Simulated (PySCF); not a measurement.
# HfI₄: a look at the electrons, part 3 of 3

For HfI₄, the scripts below analyse its density (charges, bond critical points, surface potential), see where an electron leaves and enters and measure its response to a uniform field.

PySCF 2.14.0; Gaussian basis, gas phase. Earlier steps stand in the parts before.

## 5. Response to an electric field (B3LYP/def2-svpd)

Contents of input.py:

```python
import numpy as np
from pyscf import gto, scf, dft
from pyscf.scf import atom_ks, atom_hf
from scipy.linalg import block_diag

def solve(mol, dm0=None, hcore=None):
    mf = (dft.UKS if mol.spin else dft.RKS)(mol, xc='b3lyp')
    mf.grids.level = 3
    mf = mf.density_fit(auxbasis='def2-universal-jkfit')
    mf.conv_tol, mf.max_cycle = 1e-8, 80
    if hcore is not None:
        mf.get_hcore = lambda *args: hcore
    mf.kernel(dm0)
    if not mf.converged:
        mf = mf.newton().run(mf.mo_coeff, mf.mo_occ, max_cycle=30)
    assert mf.converged, 'SCF not converged'
    return mf

mol = gto.M(atom='''
I      1.60252    -0.95716    -2.05228
Hf    -0.00075    -0.00018    -0.00015
I      1.60267     0.95712     2.05234
I     -1.60218    -2.05326     0.95670
I     -1.60200     2.05354    -0.95656
''', basis='def2-svpd', ecp={'Hf': 'def2-svpd', 'I': 'def2-svpd'}, charge=0, spin=0, verbose=4)
field = np.array([0.004, 0.0, 0.0])  # atomic units
mol.set_common_orig(mol.atom_charges() @ mol.atom_coords() / mol.atom_charges().sum())
mf = solve(mol)
out = dict(dm0=mf.make_rdm1(), d0=mf.dip_moment(unit='AU'), e0=mf.e_tot)
for name, sign in (('p', 1), ('m', -1)):
    h = mf.get_hcore() + sign * np.einsum('x,xij->ij', field, mol.intor('int1e_r'))
    mi = solve(mol, mf.make_rdm1(), h)
    out.update({'dm' + name: mi.make_rdm1(), 'd' + name: mi.dip_moment(unit='AU'), 'e' + name: mi.e_tot})
# spherically averaged free atoms, for the promolecule
atom_ks.AtomSphAverageRKS.init_guess_by_vsap = lambda self, mol=None: self.init_guess_by_minao(mol)  # core potentials
atm = atom_ks.get_atm_nrks(mol, xc='b3lyp')
pro = block_diag(*[(atm[a[0]][2] * atm[a[0]][3]) @ atm[a[0]][2].T for a in mol._atom])
np.savez('result.npz', pro=pro, **out)
```

Command:

```
> OMP_NUM_THREADS=1 python input.py
```

The log of the run:

```text
[ENV] PYSCF_TMPDIR <dir>
[ENV] PYSCF_MAX_MEMORY 2200
[INPUT] verbose = 4
[INPUT] num. atoms = 5
[INPUT] num. electrons = 112
[INPUT] charge = 0
[INPUT] spin (= nelec alpha-beta = 2S) = 0
[INPUT] symmetry False subgroup None
[INPUT] Mole.unit = angstrom
[INPUT] Symbol           X                Y                Z      unit          X                Y                Z       unit  Magmom
[INPUT]  1 I      1.602520000000  -0.957160000000  -2.052280000000 AA    3.028323909138  -1.808770257389  -3.878247130922 Bohr   0.0
[INPUT]  2 Hf    -0.000750000000  -0.000180000000  -0.000150000000 AA   -0.001417294593  -0.000340150702  -0.000283458919 Bohr   0.0
[INPUT]  3 I      1.602670000000   0.957120000000   2.052340000000 AA    3.028607368057   1.808694668344   3.878360514490 Bohr   0.0
[INPUT]  4 I     -1.602180000000  -2.053260000000   0.956700000000 AA   -3.027681402256  -3.880099062524   1.807900983371 Bohr   0.0
[INPUT]  5 I     -1.602000000000   2.053540000000  -0.956560000000 AA   -3.027341251553   3.880628185839  -1.807636421714 Bohr   0.0

nuclear repulsion = 666.885649529676
number of shells = 65
number of NR pGTOs = 340
number of NR cGTOs = 175
basis = def2-svpd
ecp = {'Hf': 'def2-svpd', 'I': 'def2-svpd'}

******** <class 'pyscf.df.df_jk.DFRKS'> ********
method = DFRKS
initial guess = minao
damping factor = 0
level_shift factor = 0
DIIS = <class 'pyscf.scf.diis.CDIIS'>
diis_start_cycle = 1
diis_space = 8
diis_damp = 0
SCF conv_tol = 1e-08
SCF conv_tol_grad = None
SCF max_cycles = 80
direct_scf = False
XC library pyscf.dft.libxc version 7.0.0
    S. Lehtola, C. Steigemann, M. J.T. Oliveira, and M. A.L. Marques.,  SoftwareX 7, 1–5 (2018)
XC functionals = b3lyp
    P. J. Stephens, F. J. Devlin, C. F. Chabalowski, and M. J. Frisch.,  J. Phys. Chem. 98, 11623 (1994)
radial grids:
    Treutler-Ahlrichs [JCP 102, 346 (1995); DOI:10.1063/1.469408] (M4) radial grids

becke partition: Becke, JCP 88, 2547 (1988); DOI:10.1063/1.454033
pruning grids: <function nwchem_prune at 0xe063afdb7600>
grids dens level: 3
symmetrized grids: False
atomic radii adjust function: <function treutler_atomic_radii_adjust at 0xe063afdf0540>
small_rho_cutoff = 0
Set gradient conv threshold to 0.0001
Initial guess from minao.
tot grids = 111624
******** <class 'pyscf.df.df.DF'> ********
auxbasis = def2-universal-jkfit
init E= -1098.4009133493
  HOMO = -1.92408001014384  LUMO = -1.65226219642321  gap/eV = 7.39654
cycle= 1 E= -1233.96498760015  delta_E= -136  |g|= 5.83  |ddm|= 20.7

WARN: HOMO -0.0186140204100656 == LUMO -0.0185670085918821

cycle= 2 E= -1226.52747722193  delta_E= 7.44  |g|= 6.58  |ddm|= 18.2
  HOMO = -0.155604129284012  LUMO = -0.0109853868148182  gap/eV = 3.93528
cycle= 3 E= -1236.48371304948  delta_E= -9.96  |g|= 2.67  |ddm|= 9.12
  HOMO = -0.336175069754766  LUMO = -0.22215612957014  gap/eV = 3.10261
cycle= 4 E= -1239.05741211552  delta_E= -2.57  |g|= 1.12  |ddm|=  4.7
  HOMO = -0.266571233101957  LUMO = -0.111056096871169  gap/eV = 4.23178
cycle= 5 E= -1239.4697320655  delta_E= -0.412  |g|= 0.189  |ddm|= 1.57
  HOMO = -0.274815042219673  LUMO = -0.11727243533884  gap/eV = 4.28695
cycle= 6 E= -1239.47929519919  delta_E= -0.00956  |g|= 0.0954  |ddm|= 0.435
  HOMO = -0.281196761387716  LUMO = -0.116774744716282  gap/eV = 4.47415
cycle= 7 E= -1239.48276753786  delta_E= -0.00347  |g|= 0.0133  |ddm|= 0.188
  HOMO = -0.282074837646892  LUMO = -0.116983354290896  gap/eV = 4.49237
cycle= 8 E= -1239.48283264671  delta_E= -6.51e-05  |g|= 0.00354  |ddm|= 0.0266
  HOMO = -0.281967119189313  LUMO = -0.117028985928678  gap/eV = 4.48820
cycle= 9 E= -1239.48283638857  delta_E= -3.74e-06  |g|= 0.00131  |ddm|= 0.00476
  HOMO = -0.281973612391222  LUMO = -0.117060051457571  gap/eV = 4.48753
cycle= 10 E= -1239.48283691825  delta_E= -5.3e-07  |g|= 0.000441  |ddm|= 0.00184
  HOMO = -0.281982844739652  LUMO = -0.117084353006235  gap/eV = 4.48712
cycle= 11 E= -1239.4828369843  delta_E= -6.6e-08  |g|= 0.000118  |ddm|= 0.000757
  HOMO = -0.281988636987925  LUMO = -0.117083945348906  gap/eV = 4.48729
cycle= 12 E= -1239.48283698964  delta_E= -5.34e-09  |g|= 2.06e-05  |ddm|= 0.000219
  HOMO = -0.281986014202876  LUMO = -0.117081911824309  gap/eV = 4.48727
Extra cycle  E= -1239.48283698957  delta_E= 7.23e-11  |g|= 2.52e-05  |ddm|= 7.23e-05
converged SCF energy = -1239.48283698957
Dipole moment(X, Y, Z, A.U.): -0.00176, -0.00087, -0.00078

******** <class 'pyscf.df.df_jk.DFRKS'> ********
method = DFRKS
initial guess = minao
damping factor = 0
level_shift factor = 0
DIIS = <class 'pyscf.scf.diis.CDIIS'>
diis_start_cycle = 1
diis_space = 8
diis_damp = 0
SCF conv_tol = 1e-08
SCF conv_tol_grad = None
SCF max_cycles = 80
direct_scf = False
XC library pyscf.dft.libxc version 7.0.0
    S. Lehtola, C. Steigemann, M. J.T. Oliveira, and M. A.L. Marques.,  SoftwareX 7, 1–5 (2018)
XC functionals = b3lyp
    P. J. Stephens, F. J. Devlin, C. F. Chabalowski, and M. J. Frisch.,  J. Phys. Chem. 98, 11623 (1994)
radial grids:
    Treutler-Ahlrichs [JCP 102, 346 (1995); DOI:10.1063/1.469408] (M4) radial grids

becke partition: Becke, JCP 88, 2547 (1988); DOI:10.1063/1.454033
pruning grids: <function nwchem_prune at 0xe063afdb7600>
grids dens level: 3
symmetrized grids: False
atomic radii adjust function: <function treutler_atomic_radii_adjust at 0xe063afdf0540>
small_rho_cutoff = 0
Overwritten attributes  get_hcore  of <class 'pyscf.df.df_jk.DFRKS'>
Set gradient conv threshold to 0.0001
tot grids = 111624
******** <class 'pyscf.df.df.DF'> ********
auxbasis = def2-universal-jkfit
init E= -1239.48282993393
  HOMO = -0.273628012900686  LUMO = -0.117822465872853  gap/eV = 4.23968
cycle= 1 E= -1239.48280702696  delta_E= 2.29e-05  |g|= 0.0583  |ddm|= 0.202
  HOMO = -0.280344984877569  LUMO = -0.115672060954475  gap/eV = 4.48098
cycle= 2 E= -1239.48133965238  delta_E= 0.00147  |g|= 0.085  |ddm|= 0.256
  HOMO = -0.279020491889508  LUMO = -0.118822470569373  gap/eV = 4.35921
cycle= 3 E= -1239.48431160979  delta_E= -0.00297  |g|= 0.0179  |ddm|= 0.15
  HOMO = -0.278767117070018  LUMO = -0.116848767131632  gap/eV = 4.40602
cycle= 4 E= -1239.48440779767  delta_E= -9.62e-05  |g|= 0.00699  |ddm|= 0.0293
  HOMO = -0.278862182170112  LUMO = -0.117385959046034  gap/eV = 4.39399
cycle= 5 E= -1239.48442461117  delta_E= -1.68e-05  |g|= 0.000435  |ddm|= 0.00919
  HOMO = -0.278812155483717  LUMO = -0.1173817906172  gap/eV = 4.39274
cycle= 6 E= -1239.4844246962  delta_E= -8.5e-08  |g|= 0.000158  |ddm|= 0.00115
  HOMO = -0.27881812259933  LUMO = -0.117380241351441  gap/eV = 4.39295
cycle= 7 E= -1239.48442470613  delta_E= -9.93e-09  |g|= 3.93e-05  |ddm|= 0.000273
  HOMO = -0.278822251163624  LUMO = -0.117379944718466  gap/eV = 4.39307
Extra cycle  E= -1239.48442470609  delta_E= 4.32e-11  |g|= 4.21e-05  |ddm|= 0.000121
converged SCF energy = -1239.48442470609
Dipole moment(X, Y, Z, A.U.):  0.79576, -0.00081, -0.00067

******** <class 'pyscf.df.df_jk.DFRKS'> ********
method = DFRKS
initial guess = minao
damping factor = 0
level_shift factor = 0
DIIS = <class 'pyscf.scf.diis.CDIIS'>
diis_start_cycle = 1
diis_space = 8
diis_damp = 0
SCF conv_tol = 1e-08
SCF conv_tol_grad = None
SCF max_cycles = 80
direct_scf = False
XC library pyscf.dft.libxc version 7.0.0
    S. Lehtola, C. Steigemann, M. J.T. Oliveira, and M. A.L. Marques.,  SoftwareX 7, 1–5 (2018)
XC functionals = b3lyp
    P. J. Stephens, F. J. Devlin, C. F. Chabalowski, and M. J. Frisch.,  J. Phys. Chem. 98, 11623 (1994)
radial grids:
    Treutler-Ahlrichs [JCP 102, 346 (1995); DOI:10.1063/1.469408] (M4) radial grids

becke partition: Becke, JCP 88, 2547 (1988); DOI:10.1063/1.454033
pruning grids: <function nwchem_prune at 0xe063afdb7600>
grids dens level: 3
symmetrized grids: False
atomic radii adjust function: <function treutler_atomic_radii_adjust at 0xe063afdf0540>
small_rho_cutoff = 0
Set gradient conv threshold to 0.0001
tot grids = 111624
******** <class 'pyscf.df.df.DF'> ********
auxbasis = def2-universal-jkfit
init E= -1239.4828440452
  HOMO = -0.273697794609216  LUMO = -0.117822421541741  gap/eV = 4.24158
cycle= 1 E= -1239.48282150766  delta_E= 2.25e-05  |g|= 0.0583  |ddm|= 0.202
  HOMO = -0.280286162517145  LUMO = -0.115717137772414  gap/eV = 4.47815
cycle= 2 E= -1239.48136102615  delta_E= 0.00146  |g|= 0.0849  |ddm|= 0.256
  HOMO = -0.279072145841391  LUMO = -0.118796423909289  gap/eV = 4.36132
cycle= 3 E= -1239.48433145338  delta_E= -0.00297  |g|= 0.0175  |ddm|= 0.15
  HOMO = -0.278827231735379  LUMO = -0.116848826565876  gap/eV = 4.40766
cycle= 4 E= -1239.48442228718  delta_E= -9.08e-05  |g|= 0.00706  |ddm|= 0.0289
  HOMO = -0.278921691087417  LUMO = -0.117393305363977  gap/eV = 4.39541
cycle= 5 E= -1239.48443946856  delta_E= -1.72e-05  |g|= 0.000435  |ddm|= 0.00926
  HOMO = -0.278871926775663  LUMO = -0.117389028885788  gap/eV = 4.39417
cycle= 6 E= -1239.48443955356  delta_E= -8.5e-08  |g|= 0.000158  |ddm|= 0.00115
  HOMO = -0.278877856199998  LUMO = -0.117387506440285  gap/eV = 4.39438
cycle= 7 E= -1239.48443956347  delta_E= -9.91e-09  |g|= 3.93e-05  |ddm|= 0.000273
  HOMO = -0.278881958359982  LUMO = -0.117387224641001  gap/eV = 4.39450
Extra cycle  E= -1239.48443956343  delta_E= 3.77e-11  |g|= 4.21e-05  |ddm|= 0.000121
converged SCF energy = -1239.48443956343
Dipole moment(X, Y, Z, A.U.): -0.79947, -0.00081, -0.00069
Spherically averaged atomic KS for {'I', 'Hf'}

******** <class 'pyscf.scf.atom_ks.AtomSphAverageRKS'> ********
method = AtomSphAverageRKS
initial guess = vsap
damping factor = 0
level_shift factor = 0
diis_start_cycle = 1
diis_space = 12
SCF conv_tol = 1e-09
SCF conv_tol_grad = None
SCF max_cycles = 50
direct_scf = True
direct_scf_tol = 1e-13
XC library pyscf.dft.libxc version 7.0.0
    S. Lehtola, C. Steigemann, M. J.T. Oliveira, and M. A.L. Marques.,  SoftwareX 7, 1–5 (2018)
XC functionals = b3lyp
    P. J. Stephens, F. J. Devlin, C. F. Chabalowski, and M. J. Frisch.,  J. Phys. Chem. 98, 11623 (1994)
radial grids:
    Treutler-Ahlrichs [JCP 102, 346 (1995); DOI:10.1063/1.469408] (M4) radial grids

becke partition: Becke, JCP 88, 2547 (1988); DOI:10.1063/1.454033
pruning grids: <function nwchem_prune at 0xe063afdb7600>
grids dens level: 3
symmetrized grids: False
atomic radii adjust function: <function treutler_atomic_radii_adjust at 0xe063afdf0540>
User specified grid scheme (100, 434)
small_rho_cutoff = 0
Set gradient conv threshold to 3.16228e-05
tot grids = 22968
init E= 400.369753098481
cycle= 1 E= 370.21410531803  delta_E= -30.2  |g|=    0  |ddm|= 8.28
cycle= 2 E= 369.831401949681  delta_E= -0.383  |g|=    0  |ddm|= 6.63
cycle= 3 E= 369.172702676193  delta_E= -0.659  |g|=    0  |ddm|= 2.75
cycle= 4 E= 369.159379402531  delta_E= -0.0133  |g|=    0  |ddm|= 1.03
cycle= 5 E= 369.146735113926  delta_E= -0.0126  |g|=    0  |ddm|= 0.489
cycle= 6 E= 369.146393860795  delta_E= -0.000341  |g|=    0  |ddm|= 0.158
cycle= 7 E= 369.146082384187  delta_E= -0.000311  |g|=    0  |ddm|= 0.0782
cycle= 8 E= 369.146074512981  delta_E= -7.87e-06  |g|=    0  |ddm|= 0.0238
cycle= 9 E= 369.146067417181  delta_E= -7.1e-06  |g|=    0  |ddm|= 0.0119
cycle= 10 E= 369.146067236263  delta_E= -1.81e-07  |g|=    0  |ddm|= 0.0036
cycle= 11 E= 369.146067073471  delta_E= -1.63e-07  |g|=    0  |ddm|= 0.0018
cycle= 12 E= 369.146067069316  delta_E= -4.16e-09  |g|=    0  |ddm|= 0.000546
cycle= 13 E= 369.146067065465  delta_E= -3.85e-09  |g|=    0  |ddm|= 0.000193
cycle= 14 E= 369.146067065401  delta_E= -6.47e-11  |g|=    0  |ddm|= 1.96e-05
Extra cycle  E= 369.146067065396  delta_E= -4.6e-12  |g|=    0  |ddm|= 1.89e-05
Atomic HF for atom  I  converged. SCF energy = 369.146067065396

******** <class 'pyscf.scf.atom_ks.AtomSphAverageRKS'> ********
method = AtomSphAverageRKS
initial guess = vsap
damping factor = 0
level_shift factor = 0
diis_start_cycle = 1
diis_space = 12
SCF conv_tol = 1e-09
SCF conv_tol_grad = None
SCF max_cycles = 50
direct_scf = True
direct_scf_tol = 1e-13
XC library pyscf.dft.libxc version 7.0.0
    S. Lehtola, C. Steigemann, M. J.T. Oliveira, and M. A.L. Marques.,  SoftwareX 7, 1–5 (2018)
XC functionals = b3lyp
    P. J. Stephens, F. J. Devlin, C. F. Chabalowski, and M. J. Frisch.,  J. Phys. Chem. 98, 11623 (1994)
radial grids:
    Treutler-Ahlrichs [JCP 102, 346 (1995); DOI:10.1063/1.469408] (M4) radial grids

becke partition: Becke, JCP 88, 2547 (1988); DOI:10.1063/1.454033
pruning grids: <function nwchem_prune at 0xe063afdb7600>
grids dens level: 3
symmetrized grids: False
atomic radii adjust function: <function treutler_atomic_radii_adjust at 0xe063afdf0540>
User specified grid scheme (100, 434)
small_rho_cutoff = 0
Set gradient conv threshold to 3.16228e-05
tot grids = 23792
init E= 631.453683700428
cycle= 1 E= 619.175033302565  delta_E= -12.3  |g|=    0  |ddm|= 6.45
cycle= 2 E= 619.160528228951  delta_E= -0.0145  |g|=    0  |ddm|= 2.54
cycle= 3 E= 619.09567907076  delta_E= -0.0648  |g|=    0  |ddm|= 1.04
cycle= 4 E= 619.095504268596  delta_E= -0.000175  |g|=    0  |ddm|= 0.234
cycle= 5 E= 619.095084239958  delta_E= -0.00042  |g|=    0  |ddm|= 0.0931
cycle= 6 E= 619.095082812035  delta_E= -1.43e-06  |g|=    0  |ddm|= 0.0189
cycle= 7 E= 619.09507925128  delta_E= -3.56e-06  |g|=    0  |ddm|= 0.00858
cycle= 8 E= 619.09507924237  delta_E= -8.91e-09  |g|=    0  |ddm|= 0.00147
cycle= 9 E= 619.095079219908  delta_E= -2.25e-08  |g|=    0  |ddm|= 0.000684
cycle= 10 E= 619.095079219853  delta_E= -5.41e-11  |g|=    0  |ddm|= 0.00011
Extra cycle  E= 619.095079219817  delta_E= -3.64e-11  |g|=    0  |ddm|= 8.97e-05
Atomic HF for atom  Hf  converged. SCF energy = 619.095079219817
```

Run time: 1.7 min. Hardware: 1 thread of Arm Neoverse V1, shared host; peak memory 1 GiB.

## 6. Analysis of result.npz

Change of the density in a field of 0.21 V/Å.

The induced dipole is 2.03 D (along the field); α along this axis, from the fields in both directions, is 199 bohr³ (29.5 Å³).

Electrons gather most on I4 and I5 alike (Hirshfeld charge changes by −0.030 e) and leave I1 and I3 alike most (+0.030 e); 0.129 electrons are displaced in all.

## 7. Summary of results

This closing draws on all 3 parts.

| quantity | value |
| --- | --- |
| dipole moment (B3LYP/def2-svpd) | 0.00 D |
| HOMO, LUMO (B3LYP/def2-svpd) | -7.67, -3.19 eV |
| polarisability along the field (B3LYP/def2-svpd) | 199.4 bohr³ |

In words: At B3LYP/def2-svpd: The highest Hirshfeld charge is on Hf2 (+0.47 e), the lowest on I1, I3, I4 and I5 (−0.12 e). The geometry was not optimised at these levels.
